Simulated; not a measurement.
# CH9NOSi2: single points with varied inputs

Aim: run CH9NOSi2 under a spread of inputs, and see what each costs and gives.

Computed with an electronic-structure code, Gaussian basis. Level: the settings change from run to run.

## Step 1: The relaxed structure

The structure was relaxed beforehand with PBE0-D4 in a triple-zeta def2 set.

14 atoms, charge 0, spin multiplicity 1.

Atoms are counted from 1 here; the program's logs count them from 0.

Bond lengths: C1–O2 1.407 Å, C1–H6 1.097 Å, C1–H7 1.096 Å, C1–H8 1.091 Å, O2–Si3 1.652 Å, Si3–N4 1.704 Å, Si3–Si5 2.347 Å, Si3–H9 1.492 Å, N4–H10 1.007 Å, N4–H11 1.007 Å, Si5–H12 1.491 Å, Si5–H13 1.488 Å, Si5–H14 1.490 Å. Angles: O2–C1–H6 111.6°, O2–C1–H7 111.7°, O2–C1–H8 108.4°, H6–C1–H7 108.3°, H6–C1–H8 108.4°, H7–C1–H8 108.3°, C1–O2–Si3 122.7°, O2–Si3–N4 112.1°, O2–Si3–Si5 110.3°, O2–Si3–H9 107.4°, N4–Si3–Si5 107.4°, N4–Si3–H9 107.8°, Si5–Si3–H9 111.8°, Si3–N4–H10 120.9°, Si3–N4–H11 120.7°, H10–N4–H11 111.4°, Si3–Si5–H12 110.0°, Si3–Si5–H13 111.3° and more.

## Step 2: B2PLYP/pcseg-2

This run has coordinates scaled by 1.12, the search for lower states set to light.

in.yaml reads:

```yaml
crystal:
  periodic: [false, false, false]
  atoms:
    - {symbol: C, position_ang: [0.298981, -0.517908, 2.453848]}
    - {symbol: O, position_ang: [0.694583, -0.959311, 0.993690]}
    - {symbol: Si, position_ang: [-0.350487, -0.574318, -0.483843]}
    - {symbol: N, position_ang: [0.212327, -1.536726, -2.033385]}
    - {symbol: Si, position_ang: [-0.212411, 1.987897, -1.055545]}
    - {symbol: H, position_ang: [-0.832332, -0.894505, 2.750184]}
    - {symbol: H, position_ang: [0.347301, 0.701722, 2.588087]}
    - {symbol: H, position_ang: [1.090933, -1.022506, 3.236436]}
    - {symbol: H, position_ang: [-1.913891, -1.046655, -0.127628]}
    - {symbol: H, position_ang: [0.027231, -2.645812, -2.126017]}
    - {symbol: H, position_ang: [1.135532, -1.225654, -2.600897]}
    - {symbol: H, position_ang: [1.217896, 2.319295, -1.851330]}
    - {symbol: H, position_ang: [-1.475574, 2.457402, -2.036789]}
    - {symbol: H, position_ang: [-0.254536, 2.924265, 0.325335]}
basis:
  gaussian: {orbitals: pcseg-2}
hamiltonian: {xc: {name: B2PLYP}}
scf: {lower_state_search: light}
```

On the command line:

```sh
$ dft run in.yaml --threads 2 --pin off --events-out ev --progress --plain --max-ram 20480MiB --backend cpu
```

Log:

```text
Functional definition: B2PLYP
  name "B2PLYP"
  cite "Grimme, J. Chem. Phys. 124, 034108 (2006) doi:10.1063/1.2148954"
  cite "Becke, Phys. Rev. A 38, 3098 (1988) doi:10.1103/PhysRevA.38.3098"
  cite "Lee, Yang & Parr, Phys. Rev. B 37, 785 (1988) doi:10.1103/PhysRevB.37.785"
  parameter a = 0.53
  parameter c = 0.27
  exchange = (1 - a)*b88_x + a*exact_x
  correlation = (1 - c)*lyp_c + c*(mp2_os + mp2_ss)
1669 factors; integrals over basis functions are off by at most 1.2e-3 eV
mean field evaluation 1: about -20450.5507 eV, gradient 6.1e1 eV
mean field evaluation 2: about -20450.6763 eV, gradient 6.1e1 eV
mean field evaluation 4: about -20457.8284 eV, gradient 8.7e0 eV
mean field evaluation 8: about -20457.9849 eV, gradient 8.2e-1 eV
mean field evaluation 16: about -20457.9865 eV, gradient 2.6e-4 eV
mean field -20457.98654728 eV, -751.8171386913 hartree, gradient 3.2e-6 eV, S^2 0.000000; 0 other end points of the search recorded, 0 dependent functions left out
13 core orbitals not correlated: weight in the atoms' cores, before any rotation towards them, 1.000 or more for the frozen orbitals, at most 0.000 for the correlated occupied ones
reference -20457.98679447 eV, -751.8171477752 hartree; 16, 16 occupied and 255, 255 virtual orbitals, 1669 factors
second order -29.76573954 eV of doubles, -0.00000000 eV of singles
Total energy: -20466.02354414 eV, -752.1124928783 hartree
```

Wall time 9 s (2 threads, shared host); peak memory 0.75 GiB.

## Step 3: wB97X/def2-TZVPD

Set apart from the defaults: the search for lower states set to off.

in.yaml reads:

```yaml
crystal:
  periodic: [false, false, false]
  atoms:
    - {symbol: C, position_ang: [0.266947, -0.462418, 2.190936]}
    - {symbol: O, position_ang: [0.620163, -0.856528, 0.887223]}
    - {symbol: Si, position_ang: [-0.312935, -0.512784, -0.432003]}
    - {symbol: N, position_ang: [0.189578, -1.372077, -1.815522]}
    - {symbol: Si, position_ang: [-0.189653, 1.774908, -0.942451]}
    - {symbol: H, position_ang: [-0.743153, -0.798665, 2.455522]}
    - {symbol: H, position_ang: [0.310091, 0.626538, 2.310792]}
    - {symbol: H, position_ang: [0.974047, -0.912952, 2.889675]}
    - {symbol: H, position_ang: [-1.708832, -0.934514, -0.113954]}
    - {symbol: H, position_ang: [0.024313, -2.362332, -1.898229]}
    - {symbol: H, position_ang: [1.013868, -1.094334, -2.322230]}
    - {symbol: H, position_ang: [1.087407, 2.070800, -1.652973]}
    - {symbol: H, position_ang: [-1.317477, 2.194109, -1.818561]}
    - {symbol: H, position_ang: [-0.227265, 2.610951, 0.290477]}
basis:
  gaussian: {orbitals: def2-TZVPD}
hamiltonian: {xc: {name: wB97X}}
scf: {lower_state_search: off}
```

Same command.

Log:

```text
Functional definition: wB97X
  name "wB97X"
  cite "Chai & Head-Gordon, J. Chem. Phys. 128, 084106 (2008) doi:10.1063/1.2834918"
  cite "Becke, J. Chem. Phys. 107, 8554 (1997) doi:10.1063/1.475007"
  parameter omega = 0.3/bohr
  parameter cx = 0.157706
  parameter cx1 = 0.726479
  parameter cx2 = 1.04760
  parameter cx3 = -5.70635
  parameter cx4 = 13.2794
  parameter css1 = -4.33879
  parameter css2 = 18.2308
  parameter css3 = -31.7430
  parameter css4 = 17.2901
  parameter cos1 = 2.37031
  parameter cos2 = -11.3995
  parameter cos3 = 6.58405
  parameter cos4 = -3.78132
  # The coefficients of nought are those of the uniform gas.
  exchange = spin_sum(e_x_unif_sr(omega)*poly(b97_u_x, 1 - cx, cx1, cx2, cx3, cx4)) + cx*exact_x_sr(omega)
      + exact_x_lr(omega)
  correlation = spin_sum(e_c_pw_same_spin*poly(b97_u_same, 1, css1, css2, css3, css4))
      + integral(e_c_pw_opposite_spin*poly(b97_u_opposite, 1, cos1, cos2, cos3, cos4))
these checks for a lower state are left out or cut short: stability, starts, cluster_reference, orbital_swaps, neighbouring_geometries, increment
1564 factors; their error is unknown
602 factors; integrals over basis functions are off by at most 7.3e-6 eV
mean field evaluation 1: about -20471.6871 eV, gradient 6.3e1 eV
mean field evaluation 2: about -20471.5725 eV, gradient 6.4e1 eV
mean field evaluation 4: about -20478.7251 eV, gradient 3.2e0 eV
mean field evaluation 8: about -20478.7467 eV, gradient 4.0e-2 eV
mean field evaluation 16: about -20478.7347 eV, gradient 4.9e-5 eV
mean field -20478.73467469 eV, -752.5796183098 hartree, gradient 6.3e-6 eV, S^2 0.000000; 0 other end points of the search recorded, 0 dependent functions left out
reference -20478.73462390 eV, -752.5796164435 hartree; 29, 29 occupied and 252, 252 virtual orbitals, 1564 factors
Total energy: -20478.73462390 eV, -752.5796164435 hartree
Checks for a lower state left out: stability, starts, cluster_reference, orbital_swaps, neighbouring_geometries, increment
```

It took 7.5 s on 2 threads, shared host; peak memory 0.9 GiB.

## Step 4: PBE0-DH/def2-SVP

This run has atoms shaken by 0.08 Å, density fitting with def2-universal-jkfit, finite nuclei.

in.yaml reads:

```yaml
crystal:
  periodic: [false, false, false]
  atoms:
    - {symbol: C, position_ang: [0.407174, -0.649180, 2.183352]}
    - {symbol: O, position_ang: [0.635978, -0.807188, 0.946250]}
    - {symbol: Si, position_ang: [-0.337644, -0.511496, -0.415360]}
    - {symbol: N, position_ang: [0.265396, -1.398555, -1.611171]}
    - {symbol: Si, position_ang: [-0.255839, 1.724966, -0.873931]}
    - {symbol: H, position_ang: [-0.841811, -0.732087, 2.490317]}
    - {symbol: H, position_ang: [0.315391, 0.477111, 2.328174]}
    - {symbol: H, position_ang: [1.036733, -0.865846, 2.980065]}
    - {symbol: H, position_ang: [-1.649928, -0.781836, -0.096334]}
    - {symbol: H, position_ang: [-0.004176, -2.379977, -1.721157]}
    - {symbol: H, position_ang: [0.990382, -1.135327, -2.309352]}
    - {symbol: H, position_ang: [1.148895, 2.015455, -1.639394]}
    - {symbol: H, position_ang: [-1.404879, 2.202625, -1.806207]}
    - {symbol: H, position_ang: [-0.138355, 2.813016, 0.201061]}
basis:
  gaussian: {orbitals: def2-SVP, fitting: {mean_field: def2-universal-jkfit}, nuclear_model: gaussian}
hamiltonian: {xc: {name: PBE0-DH}}
output: {forces: true}
```

Launched as before.

Log:

```text
Functional definition: PBE0-DH
  name "PBE0-DH"
  cite "Brémond & Adamo, J. Chem. Phys. 135, 024106 (2011) doi:10.1063/1.3604569"
  cite "Perdew, Burke & Ernzerhof, Phys. Rev. Lett. 77, 3865 (1996) doi:10.1103/PhysRevLett.77.3865"
  parameter a = 1/2
  parameter c = 1/8
  exchange = (1 - a)*pbe_x + a*exact_x
  correlation = (1 - c)*pbe_c + c*(mp2_os + mp2_ss)
647 factors; integrals over basis functions are off by at most 3.9e-1 eV
mean field evaluation 1: about -20444.7809 eV, gradient 5.1e1 eV
mean field evaluation 2: about -20444.7811 eV, gradient 5.1e1 eV
mean field evaluation 4: about -20450.0019 eV, gradient 4.6e0 eV
mean field evaluation 8: about -20450.0415 eV, gradient 9.1e-2 eV
mean field evaluation 16: about -20450.0415 eV, gradient 1.9e-6 eV
mean field -20450.04154122 eV, -751.5251651039 hartree, gradient 1.9e-6 eV, S^2 0.000000; 0 other end points of the search recorded, 0 dependent functions left out
13 core orbitals not correlated: weight in the atoms' cores, before any rotation towards them, 1.000 or more for the frozen orbitals, at most 0.000 for the correlated occupied ones
reference -20450.04156214 eV, -751.5251658726 hartree; 16, 16 occupied and 94, 94 virtual orbitals, 647 factors
second order -23.61048113 eV of doubles, -0.00000000 eV of singles
the calculation of the forces begins
Total energy: -20452.99287228 eV, -751.6336245198 hartree
Atom 0 at     0.407174    -0.649180     2.183352 Å, force    -7.471287     5.814489     3.833364 eV/Å
Atom 1 at     0.635978    -0.807188     0.946250 Å, force     1.366875    -2.382729    -5.563759 eV/Å
Atom 2 at    -0.337644    -0.511496    -0.415360 Å, force     1.857050     1.960620     3.107111 eV/Å
Atom 3 at     0.265396    -1.398555    -1.611171 Å, force     1.710030    -2.304148    -4.147489 eV/Å
Atom 4 at    -0.255839     1.724966    -0.873931 Å, force     1.386882     2.386558    -1.391079 eV/Å
Atom 5 at    -0.841811    -0.732087     2.490317 Å, force     3.197959    -1.049606    -0.378976 eV/Å
Atom 6 at     0.315391     0.477111     2.328174 Å, force     0.490477    -0.254363     0.587915 eV/Å
Atom 7 at     1.036733    -0.865846     2.980065 Å, force     1.748150    -1.888137     1.191456 eV/Å
Atom 8 at    -1.649928    -0.781836    -0.096334 Å, force    -2.428150    -0.926331     0.689448 eV/Å
Atom 9 at    -0.004176    -2.379977    -1.721157 Å, force     0.221028     0.580883     0.036675 eV/Å
Atom 10 at     0.990382    -1.135327    -2.309352 Å, force    -0.977702    -0.223720     1.077025 eV/Å
Atom 11 at     1.148895     2.015455    -1.639394 Å, force    -1.545387    -0.441982     0.586503 eV/Å
Atom 12 at    -1.404879     2.202625    -1.806207 Å, force     0.734627    -0.441390     0.554359 eV/Å
Atom 13 at    -0.138355     2.813016     0.201061 Å, force    -0.290553    -0.830145    -0.182553 eV/Å
Dipole moment:    -0.050136    -0.382095    -0.255249 e Å
```

It took 5 s on 2 threads, shared host.

Largest force 10.214 eV/Å, dipole 2.22 D.

## Step 5: BLYP/def2-SVPD

This run has atoms shaken by 0.15 Å, D4 dispersion, high accuracy, the search for lower states set to light.

in.yaml reads:

```yaml
crystal:
  periodic: [false, false, false]
  atoms:
    - {symbol: C, position_ang: [0.527743, -0.388285, 2.057934]}
    - {symbol: O, position_ang: [0.807532, -0.735620, 0.835324]}
    - {symbol: Si, position_ang: [-0.412423, -0.512045, -0.381024]}
    - {symbol: N, position_ang: [0.294645, -1.206724, -1.583085]}
    - {symbol: Si, position_ang: [-0.041984, 1.708965, -1.085142]}
    - {symbol: H, position_ang: [-1.165785, -0.565930, 2.527567]}
    - {symbol: H, position_ang: [0.662897, 0.837850, 2.416519]}
    - {symbol: H, position_ang: [1.139409, -0.871286, 2.935040]}
    - {symbol: H, position_ang: [-1.738474, -0.840988, 0.014845]}
    - {symbol: H, position_ang: [-0.042665, -2.213824, -1.447770]}
    - {symbol: H, position_ang: [1.322010, -1.312865, -2.390679]}
    - {symbol: H, position_ang: [1.303004, 2.240553, -1.967921]}
    - {symbol: H, position_ang: [-1.163792, 2.364742, -1.526273]}
    - {symbol: H, position_ang: [-0.451061, 2.546188, 0.368087]}
basis:
  gaussian: {orbitals: def2-SVPD}
hamiltonian: {xc: {name: BLYP}, dispersion: d4}
accuracy: high
scf: {lower_state_search: light}
```

Launched as before.

Log:

```text
Functional definition: BLYP
  name "BLYP"
  cite "Becke, Phys. Rev. A 38, 3098 (1988) doi:10.1103/PhysRevA.38.3098"
  cite "Lee, Yang & Parr, Phys. Rev. B 37, 785 (1988) doi:10.1103/PhysRevB.37.785"
  parameter beta = 0.0042
  parameter a = 0.04918
  parameter b = 0.132
  parameter c = 0.2533
  parameter d = 0.349
  exchange = b88_x(beta = beta)
  correlation = lyp_c(a = a, b = b, c = c, d = d)
3739 factors; integrals over basis functions are off by at most 3.8e-9 eV
mean field evaluation 1: about -20444.2345 eV, gradient 8.7e1 eV
mean field evaluation 2: about -20308.8829 eV, gradient 2.2e2 eV
mean field evaluation 4: about -20458.6387 eV, gradient 3.3e1 eV
mean field evaluation 8: about -20460.6878 eV, gradient 4.5e-1 eV
mean field evaluation 16: about -20460.6812 eV, gradient 1.0e-4 eV
mean field -20460.68116416 eV, -751.9161640351 hartree, gradient 1.8e-8 eV, S^2 0.000000; 0 other end points of the search recorded, 0 dependent functions left out
reference -20460.68123830 eV, -751.9161667596 hartree; 29, 29 occupied and 154, 154 virtual orbitals, 3739 factors
Total energy: -20461.42890226 eV, -751.9436429036 hartree
```

Run time: 11 s. Hardware: 2 threads, shared host; peak memory 0.97 GiB.

## Step 6: RPA/aug-cc-pVTZ

Set apart from the defaults: correlated electrons set to all, the search for lower states set to light.

in.yaml reads:

```yaml
crystal:
  periodic: [false, false, false]
  atoms:
    - {symbol: C, position_ang: [0.266947, -0.462418, 2.190936]}
    - {symbol: O, position_ang: [0.620163, -0.856528, 0.887223]}
    - {symbol: Si, position_ang: [-0.312935, -0.512784, -0.432003]}
    - {symbol: N, position_ang: [0.189578, -1.372077, -1.815522]}
    - {symbol: Si, position_ang: [-0.189653, 1.774908, -0.942451]}
    - {symbol: H, position_ang: [-0.743153, -0.798665, 2.455522]}
    - {symbol: H, position_ang: [0.310091, 0.626538, 2.310792]}
    - {symbol: H, position_ang: [0.974047, -0.912952, 2.889675]}
    - {symbol: H, position_ang: [-1.708832, -0.934514, -0.113954]}
    - {symbol: H, position_ang: [0.024313, -2.362332, -1.898229]}
    - {symbol: H, position_ang: [1.013868, -1.094334, -2.322230]}
    - {symbol: H, position_ang: [1.087407, 2.070800, -1.652973]}
    - {symbol: H, position_ang: [-1.317477, 2.194109, -1.818561]}
    - {symbol: H, position_ang: [-0.227265, 2.610951, 0.290477]}
basis:
  gaussian: {orbitals: aug-cc-pVTZ}
hamiltonian: {xc: {name: HF}}
correlation: {method: rpa, electrons: all}
scf: {lower_state_search: light}
```

On the command line:

```sh
$ dft run in.yaml --threads 2 --pin off --events-out ev --progress --plain --max-ram 20480MiB --backend cuda --devices 0, --max-vram 18GiB
```

Log:

```text
Functional definition: HF
  name "HF"
  cite "Fock, Z. Phys. 61, 126 (1930) doi:10.1007/BF01340294"
  parent pbe
  exchange = exact_x
  correlation = 0
2485 factors; integrals over basis functions are off by at most 1.2e-3 eV
mean field evaluation 1: about -20415.1533 eV, gradient 4.8e1 eV
mean field evaluation 2: about -20415.3618 eV, gradient 4.8e1 eV
mean field evaluation 4: about -20420.5254 eV, gradient 4.7e0 eV
mean field evaluation 8: about -20420.6130 eV, gradient 3.4e-1 eV
mean field evaluation 16: about -20420.6135 eV, gradient 2.5e-6 eV
mean field -20420.61349529 eV, -750.4437043629 hartree, gradient 2.5e-6 eV, S^2 0.000000; 0 other end points of the search recorded, 0 dependent functions left out
reference -20420.61349529 eV, -750.4437043629 hartree; 29, 29 occupied and 416, 416 virtual orbitals, 2485 factors
Total energy: -20457.40596682 eV, -751.7958027528 hartree
```

Run time: 7.5 s. Hardware: 1 × H100 (card shared with other runs) with 2 threads, shared host; peak host memory 2.5 GiB.

## Step 7: HSE06/6-31++G**

This run has multiplicity 3.

in.yaml, as its differences from that of step 6:

```diff
@@ -18,5 +18,4 @@
 basis:
-  gaussian: {orbitals: aug-cc-pVTZ}
-hamiltonian: {xc: {name: HF}}
-correlation: {method: rpa, electrons: all}
-scf: {lower_state_search: light}
+  gaussian: {orbitals: "6-31++G**"}
+magnetization: {spin_polarized: true, initial_magnetization: 2}
+hamiltonian: {xc: {name: HSE06}}
```

On the command line:

```sh
$ dft run in.yaml --threads 2 --pin off --events-out ev --progress --plain --max-ram 20480MiB --backend cpu
```

Log:

```text
Functional definition: HSE06
  name "HSE06"
  cite "Heyd, Scuseria & Ernzerhof, J. Chem. Phys. 118, 8207 (2003) doi:10.1063/1.1564060"
  cite "Krukau, Vydrov, Izmaylov & Scuseria, J. Chem. Phys. 125, 224106 (2006) doi:10.1063/1.2404663"
  cite "Heyd & Scuseria, J. Chem. Phys. 120, 7274 (2004) doi:10.1063/1.1668634"
  cite "Ernzerhof & Perdew, J. Chem. Phys. 109, 3313 (1998) doi:10.1063/1.476928"
  cite "Perdew, Burke & Ernzerhof, Phys. Rev. Lett. 77, 3865 (1996) doi:10.1103/PhysRevLett.77.3865"
  parent pbe
  parameter a = 0.25
  parameter omega = 0.11/bohr
  # The whole range is PBE's own exchange, as in plane waves. The composition of these papers is wPBEh.
  exchange = pbe_x - a*pbe_x_sr(omega) + a*exact_x_sr(omega)
  correlation = pbe_c
1611 factors; their error is unknown
174 factors; integrals over basis functions are off by at most 1.5e-6 eV
mean field evaluation 1: about -20442.5490 eV, gradient 5.9e1 eV
mean field evaluation 2: about -20375.0810 eV, gradient 1.3e2 eV
mean field evaluation 4: about -20456.0912 eV, gradient 2.3e1 eV
mean field evaluation 8: about -20458.5085 eV, gradient 5.0e-1 eV
mean field evaluation 16: about -20458.6149 eV, gradient 2.2e-2 eV
mean field evaluation 32: about -20458.6150 eV, gradient 4.1e-5 eV
mean field evaluation 64: about -20458.5030 eV, gradient 1.3e0 eV
mean field -20458.61498099 eV, -751.8402332040 hartree, gradient 7.5e-6 eV, S^2 2.004536; 10 other end points of the search recorded, 0 dependent functions left out
reference -20458.61507224 eV, -751.8402365576 hartree; 30, 28 occupied and 127, 129 virtual orbitals, 1611 factors
Total energy: -20458.61507224 eV, -751.8402365576 hartree
```

It took 24 s on 2 threads, shared host; peak memory 0.83 GiB.

⟨S²⟩ 2.005.

## Step 8: r2SCAN0/def2-mTZVPP

in.yaml, as its differences from that of step 7:

```diff
@@ -18,4 +18,4 @@
 basis:
-  gaussian: {orbitals: "6-31++G**"}
-magnetization: {spin_polarized: true, initial_magnetization: 2}
-hamiltonian: {xc: {name: HSE06}}
+  gaussian: {orbitals: def2-mTZVPP}
+hamiltonian: {xc: {name: r2SCAN0}}
+output: {forces: true}
```

Launched as before.

Log:

```text
Functional definition: r2SCAN0
  name "r2SCAN0"
  cite "Bursch, Neugebauer, Ehlert & Grimme, J. Chem. Phys. 156, 134105 (2022) doi:10.1063/5.0086040"
  cite "Furness, Kaplan, Ning, Perdew & Sun, J. Phys. Chem. Lett. 11, 8208 (2020) doi:10.1021/acs.jpclett.0c02405"
  cite "Furness, Kaplan, Ning, Perdew & Sun, J. Phys. Chem. Lett. 11, 9248 (2020) doi:10.1021/acs.jpclett.0c03077"
  parent r2scan
  parameter a = 0.25
  parameter k0 = 0.174
  parameter k1 = 0.065
  parameter a1 = 4.9479
  exchange = (1 - a)*r2scan_x(k0 = k0, k1 = k1, a1 = a1) + a*exact_x
  correlation = r2scan_c
1547 factors; integrals over basis functions are off by at most 1.2e-3 eV
mean field evaluation 1: about -20466.5261 eV, gradient 6.7e1 eV
mean field evaluation 2: about -20459.0398 eV, gradient 8.9e1 eV
mean field evaluation 4: about -20474.5942 eV, gradient 4.5e0 eV
mean field evaluation 8: about -20474.7298 eV, gradient 1.6e-1 eV
mean field evaluation 16: about -20474.7298 eV, gradient 2.1e-5 eV
mean field -20474.72984968 eV, -752.4324437053 hartree, gradient 2.1e-5 eV, S^2 0.000000; 0 other end points of the search recorded, 0 dependent functions left out
the calculation of the forces begins
reference -20474.72986058 eV, -752.4324441059 hartree; 29, 29 occupied and 137, 137 virtual orbitals, 1547 factors
Total energy: -20474.72986058 eV, -752.4324441059 hartree
Atom 0 at     0.266947    -0.462418     2.190936 Å, force    -0.044925     0.044333     0.149941 eV/Å
Atom 1 at     0.620163    -0.856528     0.887223 Å, force    -0.031172    -0.000368    -0.032505 eV/Å
Atom 2 at    -0.312935    -0.512784    -0.432003 Å, force    -0.114294    -0.017552     0.069180 eV/Å
Atom 3 at     0.189578    -1.372077    -1.815522 Å, force     0.055187    -0.076653    -0.082787 eV/Å
Atom 4 at    -0.189653     1.774908    -0.942451 Å, force     0.018729     0.119404    -0.017806 eV/Å
Atom 5 at    -0.743153    -0.798665     2.455522 Å, force     0.124651     0.030441    -0.046684 eV/Å
Atom 6 at     0.310091     0.626538     2.310792 Å, force     0.005473    -0.131869    -0.030216 eV/Å
Atom 7 at     0.974047    -0.912952     2.889675 Å, force    -0.085430     0.054455    -0.101973 eV/Å
Atom 8 at    -1.708832    -0.934514    -0.113954 Å, force     0.142558     0.028667    -0.023088 eV/Å
Atom 9 at     0.024313    -2.362332    -1.898229 Å, force     0.060286     0.147332     0.008004 eV/Å
Atom 10 at     1.013868    -1.094334    -2.322230 Å, force    -0.117497    -0.075017     0.083771 eV/Å
Atom 11 at     1.087407     2.070800    -1.652973 Å, force    -0.115605    -0.021759     0.060749 eV/Å
Atom 12 at    -1.317477     2.194109    -1.818561 Å, force     0.099511    -0.033557     0.073846 eV/Å
Atom 13 at    -0.227265     2.610951     0.290477 Å, force     0.002529    -0.067857    -0.110431 eV/Å
Dipole moment:     0.031264    -0.161420     0.052706 e Å
```

Wall time 6 s (2 threads, shared host).

Largest force 0.163 eV/Å, dipole 0.83 D.

[end of part 1 of 2]

Hardware for the timed runs behind this: 2 threads (processor not recorded), plus one NVIDIA H100 GPU for one of the runs. Some GPUs were shared with other jobs. The program was a development build.
